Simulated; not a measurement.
# LiBr+ (doublet): correlated methods under varied settings

What do other methods and options give for LiBr+ (doublet) at this geometry, and how long do they take?

Method: the settings change from run to run; program: unnamed code, Gaussian basis.

12 further runs of the same task are left out: 4 for a known fault of the program, 4 that didn't finish, 4 set aside as unsound or not needed. Runs told in other sessions of the task aren't counted.

## Step 1: The geometry

The geometry is a PBE0/def2-TZVP stationary point (not a proven minimum). No spin-orbit coupling is included. The filled d shell of Br may be among the frozen orbitals whatever the setting's name suggests.

2 atoms, charge 1, spin multiplicity 2.

Atoms are counted from 1 here; the program's logs count them from 0.

Bond lengths: Br1–Li2 2.512 Å.

## Step 2: CASCI(3,4)/def2-mTZVP

in.yaml

```yaml
crystal:
  periodic: [false, false, false]
  atoms:
    - {symbol: Br, position_ang: [0.000000, 0.000000, 0.000000]}
    - {symbol: Li, position_ang: [0.000000, 0.000000, 2.512400]}
basis:
  gaussian: {orbitals: def2-mTZVP}
total_charge: 1
magnetization: {spin_polarized: false, initial_magnetization: 1}
hamiltonian: {pseudopotentials: {relativity: scalar}}
correlation: {active_space: {window: {electrons: 3, orbitals: 4}, fixed_orbitals: true}}
scf: {lower_state_search: off}
```

Command:

```
$ dft run in.yaml --threads 1 --pin off --events-out ev --progress --plain --max-ram 2393MiB
```

What it wrote:

```text
Functional definition: HF
  name "HF"
  cite "Fock, Z. Phys. 61, 126 (1930) doi:10.1007/BF01340294"
  parent pbe
  exchange = exact_x
  correlation = 0
these checks for a lower state are left out or cut short: stability, starts, cluster_reference, orbital_swaps, neighbouring_geometries, increment
420 factors; integrals over basis functions are off by at most 1.2e-4 eV
mean field evaluation 1: about -70868.5756 eV, gradient 1.7e1 eV
mean field evaluation 2: about -70868.5818 eV, gradient 1.7e1 eV
mean field evaluation 4: about -70869.1294 eV, gradient 5.9e-1 eV
mean field evaluation 8: about -70869.1316 eV, gradient 1.3e-4 eV
mean field -70869.13157632 eV, -2604.3925486072 hartree, gradient 3.6e-6 eV, S^2 0.750000; 0 other end points of the search recorded, 0 dependent functions left out
reference -70869.13157632 eV, -2604.3925486072 hartree; 19, 18 occupied and 25, 26 virtual orbitals, 420 factors
state -70869.13202711 eV, -2604.3925651734 hartree
Total energy: -70869.13202711 eV, -2604.3925651734 hartree
Relativity: scalar
Checks for a lower state left out: stability, starts, cluster_reference, orbital_swaps, neighbouring_geometries, increment
```

Run time: 0.33 s. Hardware: 1 thread of AMD EPYC 7B13, shared host.

From the report: 6 determinants; active occupations 2.00, 1.00, 0.00, 0.00.

## Step 3: CCSDT on ROHF/def2-mTZVP

in.yaml

```yaml
crystal:
  periodic: [false, false, false]
  atoms:
    - {symbol: Br, position_ang: [0.000000, 0.000000, 0.000000]}
    - {symbol: Li, position_ang: [0.000000, 0.000000, 2.512400]}
basis:
  gaussian: {orbitals: def2-mTZVP, fitting: {mean_field: def2-universal-jkfit}}
total_charge: 1
magnetization: {spin_polarized: false, initial_magnetization: 1}
correlation: {method: ccsdt, electrons: outside_noble_gas}
```

Launched as before.

What it wrote (excerpt; [...] marks lines left out):

```text
Functional definition: HF
  name "HF"
  cite "Fock, Z. Phys. 61, 126 (1930) doi:10.1007/BF01340294"
  parent pbe
[...]
317 factors; integrals over basis functions are off by at most 1.2e0 eV
[...]
mean field -70195.74107639 eV, -2579.6459041753 hartree, gradient 5.8e-7 eV, S^2 0.750000; 9 other end points of the search recorded, 0 dependent functions left out
[...]
determinant -70195.74107639 eV, -2579.6459041753 hartree, with singles and doubles -70199.11767096 eV, -2579.7699917369 hartree
determinant -70194.98656599 eV, -2579.6181764293 hartree, with singles and doubles -70198.38863299 eV, -2579.7432000855 hartree
15 core orbitals not correlated: weight in the atoms' cores, before any rotation towards them, 1.000 or more for the frozen orbitals, at most 0.000 for the correlated occupied ones
reference -70195.74107639 eV, -2579.6459041753 hartree; 4, 3 occupied and 25, 26 virtual orbitals, 317 factors
second order -2.92114899 eV of doubles, -0.07002085 eV of singles
cycle   1  -3.30950910 eV  change   -3.2e-1 eV  update   3.6e-2
[...]
cycle  14  -3.44986401 eV  change    2.1e-7 eV  update   2.3e-7
Total energy: -70199.19094040 eV, -2579.7726843391 hartree
```

It took 2.5 s on 1 thread of AMD EPYC 7B13, shared host.

From the report: correlation -3.4499 eV; T1 0.012; largest double amplitude 0.05.

## Step 4: CCSDT on UHF/def2-SVPD

in.yaml

```yaml
crystal:
  periodic: [false, false, false]
  atoms:
    - {symbol: Br, position_ang: [0.000000, 0.000000, 0.000000]}
    - {symbol: Li, position_ang: [0.000000, 0.000000, 2.512400]}
basis:
  gaussian: {orbitals: def2-SVPD}
total_charge: 1
magnetization: {spin_polarized: true, initial_magnetization: 1}
correlation: {method: ccsdt, electrons: outside_noble_gas}
```

Same command.

What it wrote (excerpt; [...] marks lines left out):

```text
Functional definition: HF
  name "HF"
  cite "Fock, Z. Phys. 61, 126 (1930) doi:10.1007/BF01340294"
  parent pbe
[...]
876 factors; integrals over basis functions are off by at most 2.0e-7 eV
[...]
mean field -70187.34210551 eV, -2579.3372476883 hartree, gradient 6.7e-6 eV, S^2 0.756852; 9 other end points of the search recorded, 0 dependent functions left out
determinant -70187.34210551 eV, -2579.3372476883 hartree, with singles and doubles -70190.53661217 eV, -2579.4546436427 hartree
determinant -70186.58210428 eV, -2579.3093181582 hartree, with singles and doubles -70189.80686038 eV, -2579.4278257591 hartree
15 core orbitals not correlated: weight in the atoms' cores, before any rotation towards them, 1.000 or more for the frozen orbitals, at most 0.000 for the correlated occupied ones
reference -70187.34210551 eV, -2579.3372476883 hartree; 4, 3 occupied and 34, 35 virtual orbitals, 876 factors
second order -2.77727465 eV of doubles, -0.00000000 eV of singles
cycle   1  -3.10972679 eV  change   -3.3e-1 eV  update   3.9e-2
[...]
cycle  14  -3.25984586 eV  change   -4.8e-8 eV  update   2.6e-7
Total energy: -70190.60195137 eV, -2579.4570448139 hartree
```

Wall time 6 s (1 thread of AMD EPYC 7B13, shared host).

From the report: ⟨S²⟩ of the determinant 0.757 (pure doublet: 0.75); correlation -3.2598 eV; T1 0.007; largest double amplitude 0.03.

## Step 5: BCCD(T) on ROHF/x2c-TZVPPall

in.yaml

```yaml
crystal:
  periodic: [false, false, false]
  atoms:
    - {symbol: Br, position_ang: [0.000000, 0.000000, 0.000000]}
    - {symbol: Li, position_ang: [0.000000, 0.000000, 2.512400]}
basis:
  gaussian: {orbitals: x2c-TZVPPall}
total_charge: 1
magnetization: {spin_polarized: false, initial_magnetization: 1}
correlation: {method: bccd_t, electrons: outside_noble_gas}
scf: {lower_state_search: full}
```

Launched as before.

What it wrote (excerpt; [...] marks lines left out):

```text
Functional definition: HF
  name "HF"
  cite "Fock, Z. Phys. 61, 126 (1930) doi:10.1007/BF01340294"
  parent pbe
[...]
468 factors; integrals over basis functions are off by at most 9.5e-4 eV
[...]
mean field -71067.56552780 eV, -2611.6848618204 hartree, gradient 7.0e-7 eV, S^2 0.750000; 17 other end points of the search recorded, 0 dependent functions left out
[...]
determinant -71067.56552780 eV, -2611.6848618204 hartree, with singles and doubles -71071.87562493 eV, -2611.8432549686 hartree
determinant -71066.85621988 eV, -2611.6587952353 hartree, with singles and doubles -71071.19839189 eV, -2611.8183671134 hartree
15 core orbitals not correlated: weight in the atoms' cores, before any rotation towards them, 1.000 or more for the frozen orbitals, at most 0.000 for the correlated occupied ones
reference -71067.56552780 eV, -2611.6848618204 hartree; 4, 3 occupied and 48, 49 virtual orbitals, 468 factors
second order -3.71655353 eV of doubles, -0.08257770 eV of singles
cycle   1  -4.29305861 eV  change   -1.6e-1 eV  update   9.0e-3
[...]
cycle   8  -4.29635817 eV  change   -2.4e-6 eV  update   4.6e-6
perturbative correction -0.12672644 eV, -0.0046571106 hartree
Total energy: -71071.98861240 eV, -2611.8474071817 hartree
Relativity: scalar
```

Wall time 6 s (1 thread of AMD EPYC 7B13, shared host).

From the report: correlation -4.4231 eV; largest double amplitude 0.03.

## Step 6: CCSD(T) on ROHF/6-31G*

in.yaml

```yaml
crystal:
  periodic: [false, false, false]
  atoms:
    - {symbol: Br, position_ang: [0.000000, 0.000000, 0.000000]}
    - {symbol: Li, position_ang: [0.000000, 0.000000, 2.512400]}
basis:
  gaussian: {orbitals: "6-31G*"}
total_charge: 1
magnetization: {spin_polarized: false, initial_magnetization: 1}
correlation: {method: ccsd_t, electrons: all, diis_vectors: 12}
accuracy: high
output: {forces: true}
```

Same command.

What it wrote (excerpt; [...] marks lines left out):

```text
Functional definition: HF
  name "HF"
  cite "Fock, Z. Phys. 61, 126 (1930) doi:10.1007/BF01340294"
  parent pbe
[...]
801 factors; integrals over basis functions are off by at most 4.2e-9 eV
[...]
mean field -70187.36016626 eV, -2579.3379114087 hartree, gradient 3.2e-8 eV, S^2 0.750000; 9 other end points of the search recorded, 0 dependent functions left out
[...]
determinant -70187.36016626 eV, -2579.3379114087 hartree, with singles and doubles -70195.47038712 eV, -2579.6359565279 hartree
determinant -70186.63315869 eV, -2579.3111943730 hartree, with singles and doubles -70194.75227368 eV, -2579.6095663456 hartree
reference -70187.36016626 eV, -2579.3379114087 hartree; 19, 18 occupied and 31, 32 virtual orbitals, 801 factors
second order -8.16611354 eV of doubles, -0.07050273 eV of singles
cycle   1  -8.10903276 eV  change   -2.5e-1 eV  update   1.0e-2
[...]
cycle  17  -8.11588224 eV  change   -2.9e-9 eV  update   2.9e-9
perturbative correction -0.10847840 eV, -0.0039865078 hartree
[...]
Total energy: -70195.58452690 eV, -2579.6401510875 hartree
Atom 0 at     0.000000     0.000000     0.000000 Å, force     0.000000     0.000000    -0.136036 eV/Å
Atom 1 at     0.000000     0.000000     2.512400 Å, force    -0.000000    -0.000000     0.136036 eV/Å
Dipole moment:    -0.000000    -0.000000     1.909347 e Å
```

Run time: 62 s. Hardware: 1 thread of AMD EPYC 7B13, shared host; peak memory 0.48 GiB.

From the report: correlation -8.2244 eV; T1 0.006; largest double amplitude 0.04.

## Step 7: All runs side by side

```
                                 level         correlated  functions  energy (eV)    time
CASCI(3,4)/def2-mTZVP (relativity set)                            44  -70869.1320  0.33 s
              CCSDT on ROHF/def2-mTZVP  outside noble gas         44  -70199.1909   2.5 s
                CCSDT on UHF/def2-SVPD  outside noble gas         53  -70190.6020     6 s
          BCCD(T) on ROHF/x2c-TZVPPall  outside noble gas         67  -71071.9886     6 s
                CCSD(T) on ROHF/6-31G*                all         50  -70195.5845    62 s
```

## Step 8: What came out

| quantity | value |
| --- | --- |
| runs | 5 |
| quickest | CASCI(3,4)/def2-mTZVP (relativity set), 0.33 s |
| slowest | CCSD(T) on ROHF/6-31G*, 62 s |

Total energies in different bases, with other cores or another treatment of relativity can't be set against each other. «valence» and «outside noble gas» are the program's key words; the logs give how many orbitals each freezes, and for Ga to Kr the 3d shell needn't follow the word's plain sense. CCSD(T) on ROHF/6-31G* took 188 times as long as CASCI(3,4)/def2-mTZVP (relativity set); the jobs differ in more than the method.
